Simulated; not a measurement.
# CH6AlBSi: a short trajectory

What does CH6AlBSi do in its first 60 fs at constant energy, with the temperature set to 300 K?

Program: an electronic-structure code, Gaussian basis. Level of theory: r2SCAN/6-31G*. These are calculated values, not measurements.

**1. The relaxed structure**

An earlier PBE0-D4 in a triple-zeta def2 set relaxation fixed the geometry.

SMILES `[BH]1C[SiH2][AlH]1`, 10 atoms, charge 0, spin multiplicity 1.

Atoms are counted from 1 here; the program's logs count them from 0.

Bond lengths: B1–C2 1.533 Å, B1–Al4 1.976 Å, B1–H5 1.231 Å, C2–Si3 1.936 Å, C2–H6 1.088 Å, C2–H7 1.087 Å, Si3–Al4 2.522 Å, Si3–H8 1.488 Å, Si3–H9 1.483 Å, Al4–H10 1.577 Å. Angles: C2–B1–Al4 129.8°, C2–B1–H5 117.2°, Al4–B1–H5 88.9°, B1–C2–Si3 76.8°, B1–C2–H6 118.7°, B1–C2–H7 120.0°, Si3–C2–H6 113.0°, Si3–C2–H7 109.9°, H6–C2–H7 112.6°, C2–Si3–Al4 90.2°, C2–Si3–H8 107.3°, C2–Si3–H9 113.2°, Al4–Si3–H8 101.7°, Al4–Si3–H9 129.3°, H8–Si3–H9 112.0°, B1–Al4–Si3 56.3°, B1–Al4–H10 158.4°, Si3–Al4–H10 138.9°.

**2. The run**

Input file in.yaml:

```yaml
crystal:
  periodic: [false, false, false]
  atoms:
    - {symbol: B, position_ang: [0.422100, 1.041840, 0.132568]}
    - {symbol: C, position_ang: [0.820344, -0.048254, 1.134099]}
    - {symbol: Si, position_ang: [-0.443790, -0.949034, -0.022086]}
    - {symbol: Al, position_ang: [-0.186038, 0.878587, -1.740346]}
    - {symbol: H, position_ang: [-0.594170, 1.690700, 0.380315]}
    - {symbol: H, position_ang: [0.472522, 0.033820, 2.161836]}
    - {symbol: H, position_ang: [1.794509, -0.524548, 1.059178]}
    - {symbol: H, position_ang: [0.276830, -2.078266, -0.670380]}
    - {symbol: H, position_ang: [-1.663401, -1.404660, 0.688841]}
    - {symbol: H, position_ang: [-0.815809, 1.308615, -3.121026]}
basis:
  gaussian: {orbitals: "6-31G*"}
hamiltonian: {xc: {name: r2SCAN}}
md: {timestep: 2 fs, n_steps: 30, ensemble: nve, temperature: 300, initial_velocities: maxwell_boltzmann, seed: 397}
```

Command:

```sh
dft run in.yaml --threads 2 --pin off --events-out ev --progress --plain --max-ram 4352MiB
```

The log of the run:

```text
Functional definition: r2SCAN
  name "r2SCAN"
  cite "Furness, Kaplan, Ning, Perdew & Sun, J. Phys. Chem. Lett. 11, 8208 (2020) doi:10.1021/acs.jpclett.0c02405"
  cite "Furness, Kaplan, Ning, Perdew & Sun, J. Phys. Chem. Lett. 11, 9248 (2020) doi:10.1021/acs.jpclett.0c03077"
  parent r2scan
  parameter k0 = 0.174
  parameter k1 = 0.065
  parameter a1 = 4.9479
  exchange = r2scan_x(k0 = k0, k1 = k1, a1 = a1)
  correlation = r2scan_c
982 factors; their error is unknown
mean field evaluation 1: about -16272.2704 eV, gradient 5.3e1 eV
mean field evaluation 2: about -16215.4251 eV, gradient 1.2e2 eV
mean field evaluation 4: about -16280.1263 eV, gradient 7.0e0 eV
mean field evaluation 8: about -16280.3745 eV, gradient 1.4e-1 eV
mean field evaluation 16: about -16280.3003 eV, gradient 2.0e-4 eV
mean field -16280.30028420 eV, -598.2900002603 hartree, gradient 1.3e-5 eV, S^2 0.000000; 0 other end points of the search recorded, 0 dependent functions left out
the calculation of the forces begins
reference -16280.30029748 eV, -598.2900007487 hartree; 22, 22 occupied and 58, 58 virtual orbitals, 982 factors
md step     0: t =     0.00 fs  T =   300.0 K  F+E_penalty+E_count = -16280.30028420 eV  E_kin = 0.310224 eV  conserved = -16279.99006020 eV  (29 SCF iters)
these checks for a lower state are left out or cut short: starts, cluster_reference, orbital_swaps, neighbouring_geometries, increment
982 factors; their error is unknown
mean field -16280.24527311 eV, -598.2879786403 hartree, gradient 7.1e-6 eV, S^2 0.000000; 0 other end points of the search recorded, 0 dependent functions left out
the calculation of the forces begins
reference -16280.24528636 eV, -598.2879791272 hartree; 22, 22 occupied and 58, 58 virtual orbitals, 982 factors
md step     1: t =     2.00 fs  T =   256.4 K  F+E_penalty+E_count = -16280.24527311 eV  E_kin = 0.265160 eV  conserved = -16279.98011336 eV  (30 SCF iters)
these checks for a lower state are left out or cut short: starts, cluster_reference, orbital_swaps, neighbouring_geometries, increment
982 factors; their error is unknown
mean field evaluation 32: about -16280.1974 eV, gradient 8.9e-6 eV
mean field -16280.19741411 eV, -598.2862198544 hartree, gradient 9.6e-6 eV, S^2 0.000000; 0 other end points of the search recorded, 0 dependent functions left out
the calculation of the forces begins
reference -16280.19742732 eV, -598.2862203398 hartree; 22, 22 occupied and 58, 58 virtual orbitals, 982 factors
md step     2: t =     4.00 fs  T =   210.0 K  F+E_penalty+E_count = -16280.19741411 eV  E_kin = 0.217155 eV  conserved = -16279.98025919 eV  (30 SCF iters)
[... from here on, the SCF cycles and remarks between the steps are left out ...]
md step     3: t =     6.00 fs  T =   173.7 K  F+E_penalty+E_count = -16280.16477761 eV  E_kin = 0.179586 eV  conserved = -16279.98519149 eV  (32 SCF iters)
md step     4: t =     8.00 fs  T =   111.9 K  F+E_penalty+E_count = -16280.09374471 eV  E_kin = 0.115700 eV  conserved = -16279.97804467 eV  (31 SCF iters)
md step     5: t =    10.00 fs  T =    80.6 K  F+E_penalty+E_count = -16280.06293462 eV  E_kin = 0.083357 eV  conserved = -16279.97957773 eV  (31 SCF iters)
md step     6: t =    12.00 fs  T =    90.9 K  F+E_penalty+E_count = -16280.07209114 eV  E_kin = 0.094023 eV  conserved = -16279.97806797 eV  (32 SCF iters)
md step     7: t =    14.00 fs  T =   133.7 K  F+E_penalty+E_count = -16280.12305481 eV  E_kin = 0.138241 eV  conserved = -16279.98481400 eV  (30 SCF iters)
md step     8: t =    16.00 fs  T =   147.9 K  F+E_penalty+E_count = -16280.13492710 eV  E_kin = 0.152983 eV  conserved = -16279.98194374 eV  (30 SCF iters)
md step     9: t =    18.00 fs  T =   160.1 K  F+E_penalty+E_count = -16280.14469159 eV  E_kin = 0.165516 eV  conserved = -16279.97917582 eV  (31 SCF iters)
md step    10: t =    20.00 fs  T =   184.3 K  F+E_penalty+E_count = -16280.17725140 eV  E_kin = 0.190570 eV  conserved = -16279.98668091 eV  (32 SCF iters)
md step    11: t =    22.00 fs  T =   162.9 K  F+E_penalty+E_count = -16280.14898519 eV  E_kin = 0.168466 eV  conserved = -16279.98051931 eV  (31 SCF iters)
md step    12: t =    24.00 fs  T =   141.8 K  F+E_penalty+E_count = -16280.12683360 eV  E_kin = 0.146666 eV  conserved = -16279.98016803 eV  (31 SCF iters)
md step    13: t =    26.00 fs  T =   140.4 K  F+E_penalty+E_count = -16280.12567222 eV  E_kin = 0.145182 eV  conserved = -16279.98049015 eV  (31 SCF iters)
md step    14: t =    28.00 fs  T =   155.5 K  F+E_penalty+E_count = -16280.14194486 eV  E_kin = 0.160762 eV  conserved = -16279.98118290 eV  (32 SCF iters)
md step    15: t =    30.00 fs  T =   171.3 K  F+E_penalty+E_count = -16280.16010777 eV  E_kin = 0.177100 eV  conserved = -16279.98300776 eV  (32 SCF iters)
md step    16: t =    32.00 fs  T =   174.5 K  F+E_penalty+E_count = -16280.16070592 eV  E_kin = 0.180447 eV  conserved = -16279.98025861 eV  (30 SCF iters)
md step    17: t =    34.00 fs  T =   181.6 K  F+E_penalty+E_count = -16280.17124488 eV  E_kin = 0.187787 eV  conserved = -16279.98345773 eV  (31 SCF iters)
md step    18: t =    36.00 fs  T =   166.6 K  F+E_penalty+E_count = -16280.15473841 eV  E_kin = 0.172290 eV  conserved = -16279.98244876 eV  (30 SCF iters)
md step    19: t =    38.00 fs  T =   140.5 K  F+E_penalty+E_count = -16280.12625657 eV  E_kin = 0.145261 eV  conserved = -16279.98099575 eV  (31 SCF iters)
md step    20: t =    40.00 fs  T =   116.6 K  F+E_penalty+E_count = -16280.10177740 eV  E_kin = 0.120617 eV  conserved = -16279.98116084 eV  (30 SCF iters)
md step    21: t =    42.00 fs  T =   110.1 K  F+E_penalty+E_count = -16280.09136425 eV  E_kin = 0.113856 eV  conserved = -16279.97750844 eV  (30 SCF iters)
md step    22: t =    44.00 fs  T =   141.5 K  F+E_penalty+E_count = -16280.13093017 eV  E_kin = 0.146334 eV  conserved = -16279.98459574 eV  (32 SCF iters)
md step    23: t =    46.00 fs  T =   150.0 K  F+E_penalty+E_count = -16280.13642795 eV  E_kin = 0.155097 eV  conserved = -16279.98133104 eV  (31 SCF iters)
md step    24: t =    48.00 fs  T =   163.8 K  F+E_penalty+E_count = -16280.14848047 eV  E_kin = 0.169343 eV  conserved = -16279.97913758 eV  (32 SCF iters)
md step    25: t =    50.00 fs  T =   200.1 K  F+E_penalty+E_count = -16280.19158767 eV  E_kin = 0.206920 eV  conserved = -16279.98466762 eV  (32 SCF iters)
md step    26: t =    52.00 fs  T =   205.1 K  F+E_penalty+E_count = -16280.19672884 eV  E_kin = 0.212123 eV  conserved = -16279.98460621 eV  (32 SCF iters)
md step    27: t =    54.00 fs  T =   167.9 K  F+E_penalty+E_count = -16280.15610333 eV  E_kin = 0.173603 eV  conserved = -16279.98250065 eV  (31 SCF iters)
md step    28: t =    56.00 fs  T =   126.9 K  F+E_penalty+E_count = -16280.10809434 eV  E_kin = 0.131222 eV  conserved = -16279.97687204 eV  (31 SCF iters)
md step    29: t =    58.00 fs  T =   130.6 K  F+E_penalty+E_count = -16280.11966819 eV  E_kin = 0.135040 eV  conserved = -16279.98462806 eV  (32 SCF iters)
these checks for a lower state are left out or cut short: starts, cluster_reference, orbital_swaps, neighbouring_geometries, increment
982 factors; their error is unknown
mean field -16280.09512076 eV, -598.2824606433 hartree, gradient 6.7e-6 eV, S^2 0.000000; 0 other end points of the search recorded, 0 dependent functions left out
the calculation of the forces begins
reference -16280.09513403 eV, -598.2824611309 hartree; 22, 22 occupied and 58, 58 virtual orbitals, 982 factors
982 factors; their error is unknown
mean field evaluation 256: about -16279.9449 eV, gradient 6.9e0 eV
mean field -16280.09512076 eV, -598.2824606433 hartree, gradient 9.5e-6 eV, S^2 0.000000; 1 other end points of the search recorded, 0 dependent functions left out
the calculation of the forces begins
reference -16280.09513403 eV, -598.2824611309 hartree; 22, 22 occupied and 58, 58 virtual orbitals, 982 factors
md step    30: t =    60.00 fs  T =   108.2 K  F+E_penalty+E_count = -16280.09512076 eV  E_kin = 0.111871 eV  conserved = -16279.98325023 eV  (31 SCF iters)
Total energy: -16280.09513403 eV, -598.2824611309 hartree
Atom 0 at     0.307953     1.080626     0.188044 Å, force     0.013165    -0.073863    -0.050781 eV/Å
Atom 1 at     0.850339    -0.106720     1.047546 Å, force    -0.403041     1.289623     1.104749 eV/Å
Atom 2 at    -0.448838    -0.915562    -0.009618 Å, force    -0.602466    -0.218450    -0.462916 eV/Å
Atom 3 at    -0.155254     0.862489    -1.728056 Å, force    -0.014837     0.200855    -0.404818 eV/Å
Atom 4 at    -0.765547     1.643660     0.470692 Å, force     0.488753    -0.126371     0.227909 eV/Å
Atom 5 at     0.611357    -0.099011     2.118126 Å, force     0.170887    -0.021324    -0.101628 eV/Å
Atom 6 at     1.797257    -0.549405     0.818630 Å, force     0.731004    -0.102607    -0.025282 eV/Å
Atom 7 at     0.348139    -1.945136    -0.695494 Å, force    -0.152013    -0.598996    -0.218307 eV/Å
Atom 8 at    -1.655000    -1.265574     0.759962 Å, force    -0.188508    -0.413045    -0.019741 eV/Å
Atom 9 at    -0.682336     1.020157    -3.213101 Å, force    -0.042943     0.064179    -0.049186 eV/Å
Dipole moment:    -0.035051    -0.068297    -0.156216 e Å
```

Run time: 91 s. Hardware: 2 threads of Arm Neoverse V2, shared host.

**3. Frames and traces**

Every 2 steps, with energies from the start:

```
time (fs)  T (K)  potential (meV)  conserved (meV)  C2–Si3 (Å)
      0.0    300              0.0             0.00       1.936
      4.0    210            102.9             9.80       1.923
      8.0    112            206.5            12.02       1.923
     12.0     91            228.2            11.99       1.937
     16.0    148            165.4             8.12       1.963
     20.0    184            123.0             3.38       1.992
     24.0    142            173.5             9.89       2.016
     28.0    155            158.3             8.88       2.034
     32.0    175            139.6             9.80       2.039
     36.0    167            145.5             7.61       2.029
     40.0    117            198.5             8.90       2.007
     44.0    142            169.4             5.46       1.975
     48.0    164            151.8            10.92       1.939
     52.0    205            103.6             5.45       1.900
     56.0    127            192.2            13.19       1.872
     60.0    108            205.2             6.81       1.860
```

Positions (Å) and forces (eV/Å) at 60.0 fs:

```xyz
10

B     0.308    1.081    0.188    0.013   -0.074   -0.051
C     0.850   -0.107    1.048   -0.403    1.290    1.105
Si   -0.449   -0.916   -0.010   -0.602   -0.218   -0.463
Al   -0.155    0.862   -1.728   -0.015    0.201   -0.405
H    -0.766    1.644    0.471    0.489   -0.126    0.228
H     0.611   -0.099    2.118    0.171   -0.021   -0.102
H     1.797   -0.549    0.819    0.731   -0.103   -0.025
H     0.348   -1.945   -0.695   -0.152   -0.599   -0.218
H    -1.655   -1.266    0.760   -0.189   -0.413   -0.020
H    -0.682    1.020   -3.213   -0.043    0.064   -0.049
```

**4. Outcome**

| quantity | value |
| --- | --- |
| length | 30 steps of 2.0 fs |
| temperature, first and last frame | 300, 108 K |
| temperature, second half | mean 153 K, from 108 to 205 K |
| swing of the potential | 237 meV |
| largest change of the conserved energy | 13.19 meV |
| range of C2–Si3 | 1.860 to 2.039 Å |

**Reading.** From 300 K at the start the temperature swings between 81 and 300 K: with 10 atoms it has no steady value yet; starting near a minimum, about half of the kinetic energy flows into the potential. The conserved energy moves by 13.19 meV, 5.6 % of the potential's swing. C2–Si3 swings most, by 0.18 Å; no bond breaks. A run of 60 fs gives no averages.
